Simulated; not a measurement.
**SnH₂ (triplet): correlated methods under varied settings at scale of all distances = 1.309**

What do other methods and options give for SnH₂ (triplet) at this geometry, and how long do they take?

Computed with an electronic-structure code, Gaussian basis. Level: the settings change from run to run.

15 further runs of the same task are left out: 7 that didn't finish, 8 set aside as unsound or not needed.

## Step 1: The geometry

The geometry derives from a PBE0/def2-TZVP stationary point (not a proven minimum). All distances are scaled together. No spin-orbit coupling is included. Elements past krypton take def2 core potentials.

3 atoms, charge 0, spin multiplicity 3.

Atoms are counted from 1 here; the program's logs count them from 0.

No contacts short enough for the rule that draws bonds.

## Step 2: HF/def2-SVPD

The input, in.yaml:

```yaml
crystal:
  periodic: [false, false, false]
  atoms:
    - {symbol: Sn, position_ang: [0.000000, -0.018838, 0.000000]}
    - {symbol: H, position_ang: [0.000000, 1.109316, -1.940924]}
    - {symbol: H, position_ang: [0.000000, 1.109316, 1.940924]}
basis:
  gaussian: {orbitals: def2-SVPD}
magnetization: {spin_polarized: false, initial_magnetization: 2}
hamiltonian: {xc: hf, pseudopotentials: {relativity: scalar}}
scf: {lower_state_search: light}
output: {orbitals: {seedname: orbitals}}
```

The run is started by

```console
> dft run in.yaml --threads 1 --pin off --events-out ev --progress --plain --max-ram 2393MiB
```

The log of the run:

```text
Functional definition: HF
  name "HF"
  cite "Fock, Z. Phys. 61, 126 (1930) doi:10.1007/BF01340294"
  parent pbe
  exchange = exact_x
  correlation = 0
584 factors; integrals over basis functions are off by at most 3.1e-4 eV
mean field evaluation 1: about -5832.8245 eV, gradient 5.3e0 eV
mean field evaluation 2: about -5832.8295 eV, gradient 5.3e0 eV
mean field evaluation 4: about -5833.2072 eV, gradient 9.4e-1 eV
mean field evaluation 8: about -5833.2357 eV, gradient 2.1e-1 eV
mean field evaluation 16: about -5827.2800 eV, gradient 1.5e1 eV
mean field evaluation 32: about -5831.6735 eV, gradient 9.2e0 eV
mean field -5833.23898882 eV, -214.3675789279 hartree, gradient 6.9e-5 eV, S^2 2.000000; 1 other end points of the search recorded, 0 dependent functions left out
reference -5833.23898882 eV, -214.3675789279 hartree; 13, 11 occupied and 35, 37 virtual orbitals, 584 factors
Total energy: -5833.23898882 eV, -214.3675789279 hartree
Relativity: scalar
```

Wall time 0.63 s (1 thread of Arm Neoverse V2, shared host).

## Step 3: HF/def2-mTZVP

The input, in.yaml:

```yaml
crystal:
  periodic: [false, false, false]
  atoms:
    - {symbol: Sn, position_ang: [0.000000, -0.018838, 0.000000]}
    - {symbol: H, position_ang: [0.000000, 1.109316, -1.940924]}
    - {symbol: H, position_ang: [0.000000, 1.109316, 1.940924]}
basis:
  gaussian: {orbitals: def2-mTZVP, point_charges: [{charge: -0.50, position_ang: [4.589, -0.711, -0.519]}]}
magnetization: {spin_polarized: true, initial_magnetization: 2}
hamiltonian: {xc: hf}
output: {orbitals: {seedname: orbitals}}
```

Launched as before.

The log of the run:

```text
Functional definition: HF
  name "HF"
  cite "Fock, Z. Phys. 61, 126 (1930) doi:10.1007/BF01340294"
  parent pbe
  exchange = exact_x
  correlation = 0
504 factors; integrals over basis functions are off by at most 1.6e-4 eV
mean field evaluation 1: about -5832.9645 eV, gradient 5.3e0 eV
mean field evaluation 2: about -5832.9902 eV, gradient 5.3e0 eV
mean field evaluation 4: about -5833.6049 eV, gradient 1.5e0 eV
mean field evaluation 8: about -5833.6853 eV, gradient 4.5e-1 eV
mean field evaluation 16: about -5833.7002 eV, gradient 2.7e-5 eV
mean field evaluation 32: about -5833.4116 eV, gradient 1.4e0 eV
mean field evaluation 64: about -5833.5542 eV, gradient 8.2e-1 eV
mean field evaluation 96: about -5833.4395 eV, gradient 2.7e0 eV
mean field -5833.70023449 eV, -214.3845293934 hartree, gradient 2.7e-5 eV, S^2 2.169472; 0 other end points of the search recorded, 0 dependent functions left out
reference -5833.70023449 eV, -214.3845293934 hartree; 13, 11 occupied and 29, 31 virtual orbitals, 504 factors
Total energy: -5833.70023449 eV, -214.3845293934 hartree
```

It took 0.63 s on 1 thread of Arm Neoverse V2, shared host.

From the report: ⟨S²⟩ of the determinant 2.169 (pure triplet: 2.00).

## Step 4: NEVPT4(SD)(6,5)/def2-SVP

The input, in.yaml:

```yaml
crystal:
  periodic: [false, false, false]
  atoms:
    - {symbol: Sn, position_ang: [0.000000, -0.018838, 0.000000]}
    - {symbol: H, position_ang: [0.000000, 1.109316, -1.940924]}
    - {symbol: H, position_ang: [0.000000, 1.109316, 1.940924]}
basis:
  gaussian: {orbitals: def2-SVP}
magnetization: {spin_polarized: false, initial_magnetization: 2}
correlation: {method: fic_nevpt4_sd, electrons: outside_noble_gas, active_space: {window: {electrons: 6, orbitals: 5}, states: [{multiplicity: 3, weights: [0.5, 1]}], root: 1}}
```

The command is unchanged.

The log of the run:

```text
Functional definition: HF
  name "HF"
  cite "Fock, Z. Phys. 61, 126 (1930) doi:10.1007/BF01340294"
  parent pbe
  exchange = exact_x
  correlation = 0
754 factors; integrals over basis functions are off by at most 1.2e-7 eV
mean field evaluation 1: about -5832.8114 eV, gradient 5.2e0 eV
mean field evaluation 2: about -5832.8359 eV, gradient 5.2e0 eV
mean field evaluation 4: about -5833.1771 eV, gradient 8.9e-1 eV
mean field evaluation 8: about -5833.2011 eV, gradient 1.9e-1 eV
mean field evaluation 16: about -5831.9900 eV, gradient 7.4e0 eV
mean field -5833.20391186 eV, -214.3662898734 hartree, gradient 1.9e-6 eV, S^2 2.000000; 2 other end points of the search recorded, 0 dependent functions left out
reference -5833.20391186 eV, -214.3662898734 hartree; 13, 11 occupied and 23, 25 virtual orbitals, 754 factors
state -5833.45488643 eV, -214.3755130184 hartree
state -5832.38803870 eV, -214.3363070875 hartree
state -5833.45488643 eV, -214.3755130184 hartree; corrected -5836.01435606 eV, -214.4695717926 hartree
state -5832.38803870 eV, -214.3363070875 hartree; corrected -5834.43300961 eV, -214.4114583824 hartree
state -5833.79444176 eV, -214.3879914467 hartree
state -5832.19976476 eV, -214.3293881481 hartree
state -5833.79444176 eV, -214.3879914467 hartree; corrected -5835.92385978 eV, -214.4662461156 hartree
state -5832.19976476 eV, -214.3293881481 hartree; corrected -5834.28459561 eV, -214.4060042684 hartree
state -5833.45488643 eV, -214.3755130184 hartree; corrected -5836.01435606 eV, -214.4695717926 hartree
state -5832.38803870 eV, -214.3363070875 hartree; corrected -5834.43300961 eV, -214.4114583824 hartree
Total energy: -5834.43300961 eV, -214.4114583824 hartree
```

It took 2 s on 1 thread of Arm Neoverse V2, shared host.

From the report: 24 determinants; active occupations (of the averaged states) 1.99, 1.54, 1.28, 1.00, 0.20.

## Step 5: CISD/def2-SVP

The input, in.yaml:

```yaml
crystal:
  periodic: [false, false, false]
  atoms:
    - {symbol: Sn, position_ang: [0.000000, -0.018838, 0.000000]}
    - {symbol: H, position_ang: [0.000000, 1.109316, -1.940924]}
    - {symbol: H, position_ang: [0.000000, 1.109316, 1.940924]}
basis:
  gaussian: {orbitals: def2-SVP}
magnetization: {spin_polarized: false, initial_magnetization: 2}
correlation: {active_space: {ras: {orbitals: [7, 2, 23], electrons: 16, max_holes: 2, max_particles: 2}, fixed_orbitals: true}}
```

Same command.

The log of the run:

```text
Functional definition: HF
  name "HF"
  cite "Fock, Z. Phys. 61, 126 (1930) doi:10.1007/BF01340294"
  parent pbe
  exchange = exact_x
  correlation = 0
444 factors; integrals over basis functions are off by at most 5.6e-4 eV
mean field evaluation 1: about -5832.8118 eV, gradient 5.2e0 eV
mean field evaluation 2: about -5832.8358 eV, gradient 5.2e0 eV
mean field evaluation 4: about -5833.1772 eV, gradient 8.9e-1 eV
mean field evaluation 8: about -5833.2008 eV, gradient 2.0e-1 eV
mean field evaluation 16: about -5833.1117 eV, gradient 1.8e0 eV
mean field -5833.20388059 eV, -214.3662887240 hartree, gradient 1.1e-6 eV, S^2 2.000000; 2 other end points of the search recorded, 0 dependent functions left out
reference -5833.20388059 eV, -214.3662887240 hartree; 13, 11 occupied and 23, 25 virtual orbitals, 444 factors
state -5836.48774387 eV, -214.4869684736 hartree
Total energy: -5836.48774387 eV, -214.4869684736 hartree
```

Run time: 3.4 s. Hardware: 1 thread of Arm Neoverse V2, shared host.

From the report: 56,244 determinants.

## Step 6: MP2 on ROHF/def2-SVP

in.yaml: that of step 5 with these lines changed.

```diff
@@ -9,2 +9,3 @@
 magnetization: {spin_polarized: false, initial_magnetization: 2}
-correlation: {active_space: {ras: {orbitals: [7, 2, 23], electrons: 16, max_holes: 2, max_particles: 2}, fixed_orbitals: true}}
+hamiltonian: {pseudopotentials: {relativity: none}}
+correlation: {method: mp2, electrons: all}
```

The command is unchanged.

The log of the run:

```text
Functional definition: HF
  name "HF"
  cite "Fock, Z. Phys. 61, 126 (1930) doi:10.1007/BF01340294"
  parent pbe
  exchange = exact_x
  correlation = 0
444 factors; integrals over basis functions are off by at most 5.6e-4 eV
mean field evaluation 1: about -5832.8118 eV, gradient 5.2e0 eV
mean field evaluation 2: about -5832.8358 eV, gradient 5.2e0 eV
mean field evaluation 4: about -5833.1772 eV, gradient 8.9e-1 eV
mean field evaluation 8: about -5833.2008 eV, gradient 2.0e-1 eV
mean field evaluation 16: about -5833.1117 eV, gradient 1.8e0 eV
mean field -5833.20388059 eV, -214.3662887240 hartree, gradient 1.1e-6 eV, S^2 2.000000; 2 other end points of the search recorded, 0 dependent functions left out
mean field evaluation 32: about -5833.5649 eV, gradient 7.2e-1 eV
reference -5833.20388059 eV, -214.3662887240 hartree; 13, 11 occupied and 23, 25 virtual orbitals, 444 factors
second order -3.01287188 eV of doubles, -0.10270264 eV of singles
Total energy: -5836.31945511 eV, -214.4807839758 hartree
```

Wall time 0.51 s (1 thread of Arm Neoverse V2, shared host).

## Step 7: NEVPT2(4,4)/def2-SVP

in.yaml: that of step 6 with these lines changed.

```diff
@@ -9,3 +9,2 @@
 magnetization: {spin_polarized: false, initial_magnetization: 2}
-hamiltonian: {pseudopotentials: {relativity: none}}
-correlation: {method: mp2, electrons: all}
+correlation: {method: sc_nevpt2, electrons: outside_noble_gas, active_space: {window: {electrons: 4, orbitals: 4}, states: [{multiplicity: 3, weights: [1, 0.5]}]}}
```

Launched as before.

The log of the run:

```text
Functional definition: HF
  name "HF"
  cite "Fock, Z. Phys. 61, 126 (1930) doi:10.1007/BF01340294"
  parent pbe
  exchange = exact_x
  correlation = 0
754 factors; integrals over basis functions are off by at most 1.2e-7 eV
mean field evaluation 1: about -5832.8114 eV, gradient 5.2e0 eV
mean field evaluation 2: about -5832.8359 eV, gradient 5.2e0 eV
mean field evaluation 4: about -5833.1771 eV, gradient 8.9e-1 eV
mean field evaluation 8: about -5833.2011 eV, gradient 1.9e-1 eV
mean field evaluation 16: about -5831.9900 eV, gradient 7.4e0 eV
mean field -5833.20391186 eV, -214.3662898734 hartree, gradient 1.9e-6 eV, S^2 2.000000; 2 other end points of the search recorded, 0 dependent functions left out
reference -5833.20391186 eV, -214.3662898734 hartree; 13, 11 occupied and 23, 25 virtual orbitals, 754 factors
state -5833.91020402 eV, -214.3922456313 hartree
state -5831.78180936 eV, -214.3140285703 hartree
state -5833.91020402 eV, -214.3922456313 hartree; corrected -5835.51499356 eV, -214.4512205592 hartree
state -5831.78180936 eV, -214.3140285703 hartree; corrected -5833.56740698 eV, -214.3796480727 hartree
Total energy: -5834.86579803 eV, -214.4273630637 hartree
```

Run time: 1.1 s. Hardware: 1 thread of Arm Neoverse V2, shared host.

From the report: 18 determinants; active occupations (of the averaged states) 1.65, 1.22, 1.00, 0.13.

## Step 8: NEVPT2(2,4)/def2-SVP

in.yaml: that of step 7 with these lines changed.

```diff
@@ -9,2 +9,3 @@
 magnetization: {spin_polarized: false, initial_magnetization: 2}
-correlation: {method: sc_nevpt2, electrons: outside_noble_gas, active_space: {window: {electrons: 4, orbitals: 4}, states: [{multiplicity: 3, weights: [1, 0.5]}]}}
+correlation: {method: sc_nevpt2, electrons: outside_noble_gas, active_space: {window: {electrons: 2, orbitals: 4}}}
+scf: {lower_state_search: off}
```

Launched as before.

The log of the run:

```text
Functional definition: HF
  name "HF"
  cite "Fock, Z. Phys. 61, 126 (1930) doi:10.1007/BF01340294"
  parent pbe
  exchange = exact_x
  correlation = 0
these checks for a lower state are left out or cut short: stability, starts, cluster_reference, orbital_swaps, neighbouring_geometries, increment
444 factors; integrals over basis functions are off by at most 5.6e-4 eV
mean field evaluation 1: about -5832.8118 eV, gradient 5.2e0 eV
mean field evaluation 2: about -5832.8358 eV, gradient 5.2e0 eV
mean field evaluation 4: about -5833.1772 eV, gradient 8.9e-1 eV
mean field evaluation 8: about -5833.2008 eV, gradient 2.0e-1 eV
mean field -5833.20388059 eV, -214.3662887240 hartree, gradient 1.1e-6 eV, S^2 2.000000; 0 other end points of the search recorded, 0 dependent functions left out
reference -5833.20388059 eV, -214.3662887240 hartree; 13, 11 occupied and 23, 25 virtual orbitals, 444 factors
state -5833.26463178 eV, -214.3685212893 hartree
state -5833.26463178 eV, -214.3685212893 hartree; corrected -5835.16962439 eV, -214.4385284761 hartree
Total energy: -5835.16962439 eV, -214.4385284761 hartree
Checks for a lower state left out: stability, starts, cluster_reference, orbital_swaps, neighbouring_geometries, increment
```

It took 0.57 s on 1 thread of Arm Neoverse V2, shared host.

From the report: 8 determinants; active occupations 1.00, 1.00, 0.00, 0.00.

## Step 9: MP2 on ROHF/def2-SVP

in.yaml: that of step 8 with these lines changed.

```diff
@@ -9,3 +9,4 @@
 magnetization: {spin_polarized: false, initial_magnetization: 2}
-correlation: {method: sc_nevpt2, electrons: outside_noble_gas, active_space: {window: {electrons: 2, orbitals: 4}}}
-scf: {lower_state_search: off}
+hamiltonian: {pseudopotentials: {relativity: scalar}}
+correlation: {method: mp2, electrons: all}
+output: {forces: true}
```

Launched as before.

The log of the run:

```text
Functional definition: HF
  name "HF"
  cite "Fock, Z. Phys. 61, 126 (1930) doi:10.1007/BF01340294"
  parent pbe
  exchange = exact_x
  correlation = 0
444 factors; integrals over basis functions are off by at most 5.6e-4 eV
mean field evaluation 1: about -5832.8119 eV, gradient 5.2e0 eV
mean field evaluation 2: about -5832.8359 eV, gradient 5.2e0 eV
mean field evaluation 4: about -5833.1774 eV, gradient 8.9e-1 eV
mean field evaluation 8: about -5833.2010 eV, gradient 2.0e-1 eV
mean field evaluation 16: about -5833.1126 eV, gradient 1.8e0 eV
mean field -5833.20400211 eV, -214.3662931900 hartree, gradient 1.1e-6 eV, S^2 2.000000; 2 other end points of the search recorded, 0 dependent functions left out
mean field evaluation 32: about -5833.5650 eV, gradient 7.2e-1 eV
reference -5833.20400211 eV, -214.3662931900 hartree; 13, 11 occupied and 23, 25 virtual orbitals, 444 factors
second order -3.01295254 eV of doubles, -0.10271113 eV of singles
the calculation of the forces begins
Total energy: -5836.31966578 eV, -214.4807917179 hartree
Relativity: scalar
Atom 0 at     0.000000    -0.018838     0.000000 Å, force    -0.000000     2.196288     0.000000 eV/Å
Atom 1 at     0.000000     1.109316    -1.940924 Å, force     0.000000    -1.098144     1.890134 eV/Å
Atom 2 at     0.000000     1.109316     1.940924 Å, force     0.000000    -1.098144    -1.890134 eV/Å
Dipole moment:    -0.000000    -0.214845     0.000000 e Å
```

Wall time 0.78 s (1 thread of Arm Neoverse V2, shared host).

## Step 10: CISDT/def2-SVP

The input, in.yaml:

```yaml
crystal:
  periodic: [false, false, false]
  atoms:
    - {symbol: Sn, position_ang: [0.000000, -0.018838, 0.000000]}
    - {symbol: H, position_ang: [0.000000, 1.109316, -1.940924]}
    - {symbol: H, position_ang: [0.000000, 1.109316, 1.940924]}
basis:
  gaussian: {orbitals: def2-SVP, point_charges: [{charge: 0.50, position_ang: [3.697, -0.726, 0.341]}]}
magnetization: {spin_polarized: false, initial_magnetization: 2}
correlation: {active_space: {ras: {orbitals: [2, 2, 23], electrons: 6, max_holes: 3, max_particles: 3}, fixed_orbitals: true}}
```

Same command.

The log of the run:

```text
Functional definition: HF
  name "HF"
  cite "Fock, Z. Phys. 61, 126 (1930) doi:10.1007/BF01340294"
  parent pbe
  exchange = exact_x
  correlation = 0
444 factors; integrals over basis functions are off by at most 6.1e-4 eV
mean field evaluation 1: about -5832.8827 eV, gradient 5.1e0 eV
mean field evaluation 2: about -5832.9069 eV, gradient 5.1e0 eV
mean field evaluation 4: about -5833.2326 eV, gradient 8.6e-1 eV
mean field evaluation 8: about -5833.2527 eV, gradient 1.9e-1 eV
mean field evaluation 16: about -5833.1872 eV, gradient 1.8e0 eV
mean field evaluation 32: about -5833.2245 eV, gradient 2.9e-4 eV
mean field -5833.25538047 eV, -214.3681813099 hartree, gradient 1.5e-6 eV, S^2 2.000000; 2 other end points of the search recorded, 0 dependent functions left out
reference -5833.25538047 eV, -214.3681813099 hartree; 13, 11 occupied and 23, 25 virtual orbitals, 444 factors
state -5836.18157699 eV, -214.4757170483 hartree
Total energy: -5836.18157699 eV, -214.4757170483 hartree
```

Run time: 1.7 s. Hardware: 1 thread of Arm Neoverse V2, shared host.

From the report: 297,935 determinants.

## Step 11: The runs in one table

Where basis and cores are those of an earlier FCI/def2-SVP run (-5836.1684 eV), and the state is the same kind, the miss against it is given.

```csv
level,correlated,functions,energy (eV),from FCI (meV),time
HF/def2-SVPD (relativity set),,48,-5833.2390,,0.63 s
HF/def2-mTZVP (beside a point charge),,42,-5833.7002,,0.63 s
"NEVPT4(SD)(6,5)/def2-SVP (excited root 1 of an average)",outside noble gas,36,-5834.4330,,2 s
CISD/def2-SVP,valence,36,-5836.4877,,3.4 s
MP2 on ROHF/def2-SVP,all,36,-5836.3195,,0.51 s
"NEVPT2(4,4)/def2-SVP (mean of several states)",outside noble gas,36,-5834.8658,,1.1 s
"NEVPT2(2,4)/def2-SVP",outside noble gas,36,-5835.1696,998.8,0.57 s
MP2 on ROHF/def2-SVP (relativity set),all,36,-5836.3197,,0.78 s
CISDT/def2-SVP (beside a point charge),outside noble gas,36,-5836.1816,,1.7 s
```

## Step 12: What came out

| quantity | value |
| --- | --- |
| runs | 9 |
| quickest | MP2 on ROHF/def2-SVP, 0.51 s |
| slowest | CISD/def2-SVP, 3.4 s |

**Reading.** Total energies in different bases, with other cores or another treatment of relativity can't be set against each other. CISD/def2-SVP took 7 times as long as MP2 on ROHF/def2-SVP; the jobs differ in more than the method.
